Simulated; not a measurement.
# Mn3ZnC (Pm-3m): the volume at zero pressure

Where does the pressure of Mn3ZnC (Pm-3m) vanish?

Computed with an electronic-structure code (DFT PBE, scalar-relativistic, plane waves, PAW, unless a step's input says otherwise).

## (1) The system as given

The structure is cubic, space group Pm-3m (No. 221). The conventional cell has a = 3.876 Å, b = 3.876 Å, c = 3.876 Å, α = 90.00°, β = 90.00°, γ = 90.00°. Mn (site symmetry 4/mmm) is surrounded by 2 C at 1.94 Å. Zn (site symmetry m-3m) is surrounded by 12 Mn at 2.74 Å. C (site symmetry m-3m) has 6 Mn at 1.94 Å as nearest neighbours.

As a file:

```
CELL_PARAMETERS angstrom
3.87554 0.00000 0.00000
0.00000 3.87554 0.00000
0.00000 0.00000 3.87554
ATOMIC_POSITIONS crystal
Mn 0.00000 0.50000 0.50000
Mn 0.50000 0.50000 0.00000
Mn 0.50000 0.00000 0.50000
Zn 0.00000 0.00000 0.00000
C 0.50000 0.50000 0.50000
```

The moments start at Mn 3.50 μB.

## (2) First run, at the start cell

Contents of input.yaml:

```yaml
crystal:
  lattice:
    - [3.875537, 0.0, 0.0]
    - [0.0, 3.875537, 0.0]
    - [0.0, 0.0, 3.875537]
  atoms:
    - { symbol: Mn, position: [0.0, 0.5, 0.5], spin: 3.5 }
    - { symbol: Mn, position: [0.5, 0.5, 0.0], spin: 3.5 }
    - { symbol: Mn, position: [0.5, 0.0, 0.5], spin: 3.5 }
    - { symbol: Zn, position: [0.0, 0.0, 0.0] }
    - { symbol: C, position: [0.5, 0.5, 0.5] }
basis:
  ecutwfc: 420
  ecutrho_ratio: 4
kpoints:
  mp_grid: { grid: [10, 10, 10] }
hamiltonian:
  xc: pbe
scf:
  occupations: { method: gaussian, width: 0.05 }
output:
  forces: true
  stress: true
  eigenvalues: true
  populations: true
magnetization:
  spin_polarized: true
```

Run with:

```bash
dft run input.yaml --threads 2 --pin off --max-ram 5120MiB --backend cpu --events-out ev --progress --plain --runs-dir out
```

The log of the run, shortened:

```text
Warning: RAYON_NUM_THREADS=2 ignored (pool sized by the plan → 2); use --threads N
[...]
Pseudopotentials: kind: paw
Pseudopotential: Mn, paw, valence charge 15, recommended cutoff 420 eV (normal), Mn.paw
Pseudopotential: Zn, paw, valence charge 12, recommended cutoff 420 eV (normal), Zn.paw
Pseudopotential: C, paw, valence charge 4, recommended cutoff 420 eV (normal), C.paw
Functional definition: PBE
[...]
Crystal: 5 atoms, lattice volume = 58.210 Å³
Basis set: ecut = 420 eV, 1141 PW (Γ), exchange–correlation on 54×54×54 points (8 copies of the dense FFT grid, shifted against one another)
Bands: 43, of which v1, the nominal top of the filled ones, is band 31 counted from 1 (30 counted from 0)
Symmetry: 48 space group operations
Space group: Pm-3m (ITA 221), of the structure as read, at distance tolerance 3.9e-5 Å
Magnetic group: BNS 221.92 (UNI 1594), of the structure as read, at distance tolerance 3.9e-5 Å
k-points: 56 of 1000
[...]
Starting moments: Σ|m| = 10.5 μB on 3 of 5 sites
[...]
SCF iter   1: F=—  HF=-15267.297960 eV  |F-HF|=—  |Δ(HF+E_count)|=         —  Δρ=1.09e-1 (↑1.09e-1 ↓7.04e-2)  dr2=7.28e0  dr2_m=3.25e0  M=6.888 μB ∫|m|=7.375 μB  β_m=0.30  ethr=3.10e-3  ⟨swp⟩=6.4  Hψ=16517  notcnv=0  defer=4
[...]
spin=Collinear: Kerker preconditioning applied to the charge; magnetization (m = ρ↑ − ρ↓) channel mixes plain (no charge-response kernel on spin).
[...]
SCF iter  13: F=-15266.625668 eV  HF=-15266.625668 eV  |F-HF|=1.93e-8  |Δ(HF+E_count)|=   2.20e-9  Δρ=3.43e-6 (↑2.49e-6 ↓3.43e-6)  dr2=2.24e-8  dr2_m=2.76e-10  M=7.007 μB ∫|m|=7.812 μB  ethr=1.64e-10  ⟨swp⟩=8.8  Hψ=20782  notcnv=0
[...]
SCF converged after 13 iterations
Magnetization: 7.0070 μB (34.0035 up, 26.9965 down)
Absolute magnetization: 7.8111 μB (∫|ρ↑−ρ↓|, with the PAW one-centre terms)
Spin contamination: 0.1539 ħ² per cell (⟨S²⟩ above its minimum at these occupations)
Per-site moments (μB) at R_I (Å): [(2.1125402311892647, 0.79932950625), (2.112540231189265, 0.79932950625), (2.1125402311892643, 0.79932950625), (-0.07909338345171177, 1.1304226285437398), (-0.17467540323474917, 0.79932950625)]
Free energy (F): -15266.625668 eV
[...]
E sigma→0 (E₀):  -15266.624741 eV
Entropy (-TS):   -0.001854 eV (-0.371 meV/atom)
Fermi energy:    15.226360 eV
[...]
--- Forces (eV/Å), atoms counted from 1 ---
  atom   1  Mn     0.00000000     0.00000000    -0.00000000
  atom   2  Mn     0.00000000    -0.00000000    -0.00000000
  atom   3  Mn    -0.00000000    -0.00000000     0.00000000
  atom   4  Zn    -0.00000000    -0.00000000    -0.00000000
  atom   5  C      0.00000000    -0.00000000     0.00000000
[...]
--- Stress (GPa, compression-positive) ---
       -1.298977       0.000000       0.000000
        0.000000      -1.298977      -0.000000
        0.000000      -0.000000      -1.298977
  P = ⅓ Tr σ = -1.2990 GPa (-12.990 kbar)
--- Band table (eV; the first three rows and the last of 112) ---
[...]
--- Löwdin populations: 5 sites ---
  site symbol       q [e]    m [muB]
     0     Mn     14.6998     2.5024
     1     Mn     14.6998     2.5024
     2     Mn     14.6998     2.5024
     3     Zn     11.0839    -0.0324
     4      C      4.8626    -0.2889
  spilling = 0.015640 (of n_electrons = 61.000000)
```

Run time: 15 s. Hardware: 2 threads of Arm Neoverse V2, shared host; peak memory 0.55 GiB.

Result: volume 11.642 Å³/atom, pressure -1.30 GPa, no gap, moments in the atoms' spheres Mn 2.11; Zn -0.08; C -0.17 μB.

## (3) Volume adjusted, run 2

Contents of input.yaml:

```yaml
crystal:
  lattice:
    - [3.8643173661, 0.0, 0.0]
    - [0.0, 3.8643173661, 0.0]
    - [0.0, 0.0, 3.8643173661]
  atoms:
    - { symbol: Mn, position: [0.0, 0.5, 0.5], spin: 2.32 }
    - { symbol: Mn, position: [0.5, 0.5, 0.0], spin: 2.32 }
    - { symbol: Mn, position: [0.5, 0.0, 0.5], spin: 2.32 }
    - { symbol: Zn, position: [0.0, 0.0, 0.0] }
    - { symbol: C, position: [0.5, 0.5, 0.5] }
basis:
  ecutwfc: 420
  ecutrho_ratio: 4
kpoints:
  mp_grid: { grid: [10, 10, 10] }
hamiltonian:
  xc: pbe
scf:
  occupations: { method: gaussian, width: 0.05 }
output:
  forces: true
  stress: true
  eigenvalues: true
  populations: true
magnetization:
  spin_polarized: true
```

Run with:

```bash
dft run input.yaml --threads 2 --pin off --max-ram 5120MiB --backend cpu --events-out ev --progress --plain --runs-dir out
```

The log of the run:

```text
Warning: RAYON_NUM_THREADS=2 ignored (pool sized by the plan → 2); use --threads N
Engine: dft, aarch64-unknown-linux-gnu
[... 5 set-up lines as earlier in the session ...]
  parameter kappa = 0.804
  parameter beta = 0.06672455060314922
  exchange = pbe_x(kappa = kappa, mu = beta*pi^2/3)
  correlation = pbe_c(beta = beta)
Crystal: 5 atoms, lattice volume = 57.706 Å³
Basis set: ecut = 420 eV, 1141 PW (Γ), exchange–correlation on 54×54×54 points (8 copies of the dense FFT grid, shifted against one another)
Bands: 41, of which v1, the nominal top of the filled ones, is band 31 counted from 1 (30 counted from 0)
[... 2 set-up lines as earlier in the session ...]
Magnetic group: BNS 221.92 (UNI 1594), of the structure as read, at distance tolerance 3.9e-5 Å
k-points: 56 of 1000
Non-local potential: Mn, projectors of the file, l = 0: 3, l = 1: 2, l = 2: 3, l = 3: 1
Non-local potential: Zn, projectors of the file, l = 0: 2, l = 1: 2, l = 2: 3, l = 3: 1
Non-local potential: C, projectors of the file, l = 0: 2, l = 1: 2, l = 2: 1
PAW form: soft (Blöchl's): semilocal exchange-correlation on the pseudo side does not see the compensation charge
PAW one-centre angular grid: Mn, 590 points (default); XC on 64 Gauss nodes
PAW one-centre angular grid: Zn, 590 points (default); XC on 64 Gauss nodes
PAW one-centre angular grid: C, 110 points (default); XC on 64 Gauss nodes
Initial density: superposition of atomic densities (chi_scale 0.1, normalization cell, long waves kept (reshape's long-wave potential 0.01 eV rms))
Starting moments: Σ|m| = 6.96 μB on 3 of 5 sites
Initial wavefunctions: pseudopotential atomic-orbital guess
Functional: x = pbe(κ = 0.804, μ = 0.2195149727645171), c = pbe(β = 0.06672455060314922)
SCF iter   1: F=—  HF=-15266.905988 eV  |F-HF|=—  |Δ(HF+E_count)|=         —  Δρ=7.19e-2 (↑7.19e-2 ↓4.95e-2)  dr2=7.65e0  dr2_m=6.65e-1  M=5.421 μB ∫|m|=5.775 μB  β_m=0.30  ethr=3.10e-3  ⟨swp⟩=5.8  Hψ=15164  notcnv=0  defer=14
Mixer restart at iter 1: flushing history
preconditioner: auto → Kerker (q_TF=auto, 2.754 Å⁻¹)  [metal: Δε(μ)=0.004 eV  Ē_g=7.493 eV  σ=0.050 eV  W_gap=0.05  n_scr=18 (ndim 8)  ℏωp=29.7 eV  f_vac=0.000  D(μ)=5.92/eV (n_scr^D=80)]
spin=Collinear: Kerker preconditioning applied to the charge; magnetization (m = ρ↑ − ρ↓) channel mixes plain (no charge-response kernel on spin).
SCF iter   2: F=—  HF=-15264.877711 eV  |F-HF|=—  |Δ(HF+E_count)|=    2.03e0  Δρ=4.23e-2 (↑4.23e-2 ↓3.93e-2)  dr2=2.27e0  dr2_m=6.12e-1  M=6.895 μB ∫|m|=7.381 μB  β_m=0.34  ethr=3.10e-3  ⟨swp⟩=3.0  Hψ=8403  notcnv=0  defer=292
SCF iter   3: F=—  HF=-15265.410884 eV  |F-HF|=—  |Δ(HF+E_count)|=   5.33e-1  Δρ=3.66e-2 (↑3.66e-2 ↓2.38e-2)  dr2=1.15e0  dr2_m=3.74e-1  M=6.974 μB ∫|m|=7.543 μB  β_m=0.66  ethr=3.10e-3  ⟨swp⟩=2.0  Hψ=6210  notcnv=0  defer=281
SCF iter   4: F=—  HF=-15266.628264 eV  |F-HF|=—  |Δ(HF+E_count)|=    1.22e0  Δρ=1.77e-2 (↑1.77e-2 ↓7.86e-3)  dr2=2.95e-1  dr2_m=6.30e-2  M=6.978 μB ∫|m|=7.687 μB  β_m=0.83  ethr=1.88e-3  ⟨swp⟩=3.0  Hψ=7465  notcnv=0  defer=275
SCF iter   5: F=—  HF=-15266.623484 eV  |F-HF|=—  |Δ(HF+E_count)|=         —  Δρ=6.31e-3 (↑6.31e-3 ↓4.01e-3)  dr2=2.43e-2  dr2_m=9.89e-3  M=6.983 μB ∫|m|=7.759 μB  β_m=0.83  ethr=4.83e-4  ⟨swp⟩=2.8  Hψ=7928  notcnv=0  defer=284
Mixer restart at iter 5: flushing history
SCF iter   6: F=—  HF=-15266.629744 eV  |F-HF|=—  |Δ(HF+E_count)|=   6.26e-3  Δρ=5.44e-3 (↑5.44e-3 ↓3.37e-3)  dr2=2.84e-2  dr2_m=6.58e-4  M=6.954 μB ∫|m|=7.721 μB  β_m=0.71  ethr=3.99e-5  ⟨swp⟩=2.4  Hψ=8791  notcnv=0  defer=284
SCF iter   7: F=—  HF=-15266.626684 eV  |F-HF|=—  |Δ(HF+E_count)|=   3.06e-3  Δρ=1.62e-3 (↑1.09e-3 ↓1.62e-3)  dr2=1.89e-3  dr2_m=5.00e-4  M=6.977 μB ∫|m|=7.755 μB  β_m=0.85  ethr=3.99e-5  ⟨swp⟩=2.2  Hψ=7851  notcnv=0  defer=284
SCF iter   8: F=—  HF=-15266.627671 eV  |F-HF|=—  |Δ(HF+E_count)|=   9.87e-4  Δρ=8.51e-4 (↑8.51e-4 ↓7.11e-4)  dr2=6.50e-4  dr2_m=5.16e-5  M=6.981 μB ∫|m|=7.764 μB  β_m=0.69  ethr=3.10e-6  ⟨swp⟩=2.0  Hψ=6984  notcnv=0  defer=284
SCF iter   9: F=—  HF=-15266.627381 eV  |F-HF|=—  |Δ(HF+E_count)|=   2.90e-4  Δρ=2.28e-4 (↑2.28e-4 ↓1.92e-4)  dr2=4.87e-5  dr2_m=2.45e-6  M=6.979 μB ∫|m|=7.762 μB  β_m=0.71  ethr=1.07e-6  ⟨swp⟩=2.0  Hψ=6606  notcnv=0  defer=280
SCF iter  10: F=—  HF=-15266.627312 eV  |F-HF|=—  |Δ(HF+E_count)|=   6.91e-5  Δρ=2.15e-4 (↑2.15e-4 ↓7.97e-5)  dr2=3.00e-5  dr2_m=3.49e-6  M=6.980 μB ∫|m|=7.763 μB  β_m=0.85  ethr=7.98e-8  ⟨swp⟩=2.0  Hψ=7112  notcnv=0  defer=280
SCF iter  11: F=—  HF=-15266.627317 eV  |F-HF|=—  |Δ(HF+E_count)|=   4.81e-6  Δρ=1.34e-5 (↑1.29e-5 ↓1.34e-5)  dr2=3.10e-7  dr2_m=7.93e-9  M=6.979 μB ∫|m|=7.763 μB  β_m=0.93  ethr=4.91e-8  ⟨swp⟩=2.0  Hψ=6686  notcnv=0  defer=280
SCF iter  12: F=—  HF=-15266.627317 eV  |F-HF|=—  |Δ(HF+E_count)|=   3.68e-9  Δρ=2.99e-6 (↑2.75e-6 ↓2.99e-6)  dr2=2.43e-8  dr2_m=1.58e-10  M=6.979 μB ∫|m|=7.763 μB  β_m=0.96  ethr=5.08e-10  ⟨swp⟩=2.8  Hψ=8187  notcnv=0  defer=280
SCF iter  13: F=-15266.627317 eV  HF=-15266.627317 eV  |F-HF|=2.80e-9  |Δ(HF+E_count)|=  7.13e-10  Δρ=1.34e-6 (↑1.34e-6 ↓1.25e-6)  dr2=3.85e-9  dr2_m=4.36e-12  M=6.979 μB ∫|m|=7.763 μB  ethr=3.99e-11  ⟨swp⟩=8.4  Hψ=18855  notcnv=0
SCF 1 converged in 13 iterations: F = -15266.627317 eV  dr2 = 3.85e-9
SCF converged after 13 iterations
Magnetization: 6.9790 μB (33.9895 up, 27.0105 down)
Absolute magnetization: 7.7626 μB (∫|ρ↑−ρ↓|, with the PAW one-centre terms)
Spin contamination: 0.1493 ħ² per cell (⟨S²⟩ above its minimum at these occupations)
Per-site moments (μB) at R_I (Å): [(2.097546200409712, 0.7970154567581249), (2.0975462004097096, 0.7970154567581249), (2.097546200409709, 0.7970154567581249), (-0.07544969980059882, 1.1271500683683275), (-0.17067209829463992, 0.7970154567581249)]
Free energy (F): -15266.627317 eV
Harris-Foulkes:  -15266.627317 eV  (|F-HF|=2.80e-9)
Internal energy: -15266.625318 eV  (E = F + TS)
E sigma→0 (E₀):  -15266.626317 eV
Entropy (-TS):   -0.001998 eV (-0.400 meV/atom)
Fermi energy:    15.383078 eV
--- Per-component energies (eV) ---
  E_band       = -561.271057
  E_kinetic    = 1139.725797
  E_local      = -7094.851217  (includes V_loc(G=0)·N_el)
  E_nonlocal   = 1362.181630
  E_hartree    = 2938.530873
  E_xc         = -529.373753
  E_vxc        = -552.251535  (∫ρ·V_xc dr)
  E_paw        = -5823.627801  (= ΣΔE_a)
  E_vpaw       = -1293.132494  (= ΣTr[D̂ρ^β])
  E_aug_tail   = -0.000347  (compensation charges beyond the density's cutoff)
  E_ewald      = -7259.210499
  E_smearing   = -0.001998  (= −TS)
  E_closure    = 0.000000  (closes the sum)
  Σ components = -15266.627317   (vs F -15266.627317, Δ=0.00e0)
--- Forces (eV/Å), atoms counted from 1 ---
  atom   1  Mn     0.00000000     0.00000000    -0.00000000
  atom   2  Mn     0.00000000     0.00000000    -0.00000000
  atom   3  Mn     0.00000000    -0.00000000    -0.00000000
  atom   4  Zn    -0.00000000     0.00000000     0.00000000
  atom   5  C      0.00000000    -0.00000000    -0.00000000
  max |Σ_I F_I| component: 3.69e-28 eV/Å
--- Stress (GPa, compression-positive) ---
        0.257368      -0.000000       0.000000
        0.000000       0.257368       0.000000
        0.000000       0.000000       0.257368
  P = ⅓ Tr σ = 0.2574 GPa (2.574 kbar)
--- Band table (eV; the first three rows and the last of 112) ---
  k-point 0 ↑: bands = ["-65.0221", "-64.9743", "-64.9743", "-33.8818", "-33.8818", "-33.8818", "-33.7093", "-33.7093", "-33.7093", "-33.6676", "-33.6676", "-33.6676", "2.0236", "8.0682", "8.2865", "8.2865", "8.4150", "8.4150", "8.4150", "11.9811", "11.9811", "11.9811", "12.4196", "12.4196", "12.4196", "12.4956", "12.4956", "14.1396", "14.1396", "14.1396", "14.2464", "14.2464", "15.2161", "15.3906", "15.3906", "15.3906", "19.0067", "19.5920", "19.5920", "19.5920", "22.2281"]
[... 3 lines left out ...]
--- Löwdin populations: 5 sites ---
  site symbol       q [e]    m [muB]
     0     Mn     14.7038     2.4887
     1     Mn     14.7038     2.4887
     2     Mn     14.7038     2.4887
     3     Zn     11.0805    -0.0301
     4      C      4.8576    -0.2828
  spilling = 0.015584 (of n_electrons = 61.000000)
```

It took 14 s on 2 threads of Arm Neoverse V2, shared host; peak memory 0.54 GiB.

Result: volume 11.541 Å³/atom, pressure 0.26 GPa, a metal on this mesh, moments in the atoms' spheres Mn 2.10; Zn -0.08; C -0.17 μB.

[end of part 1 of 2]
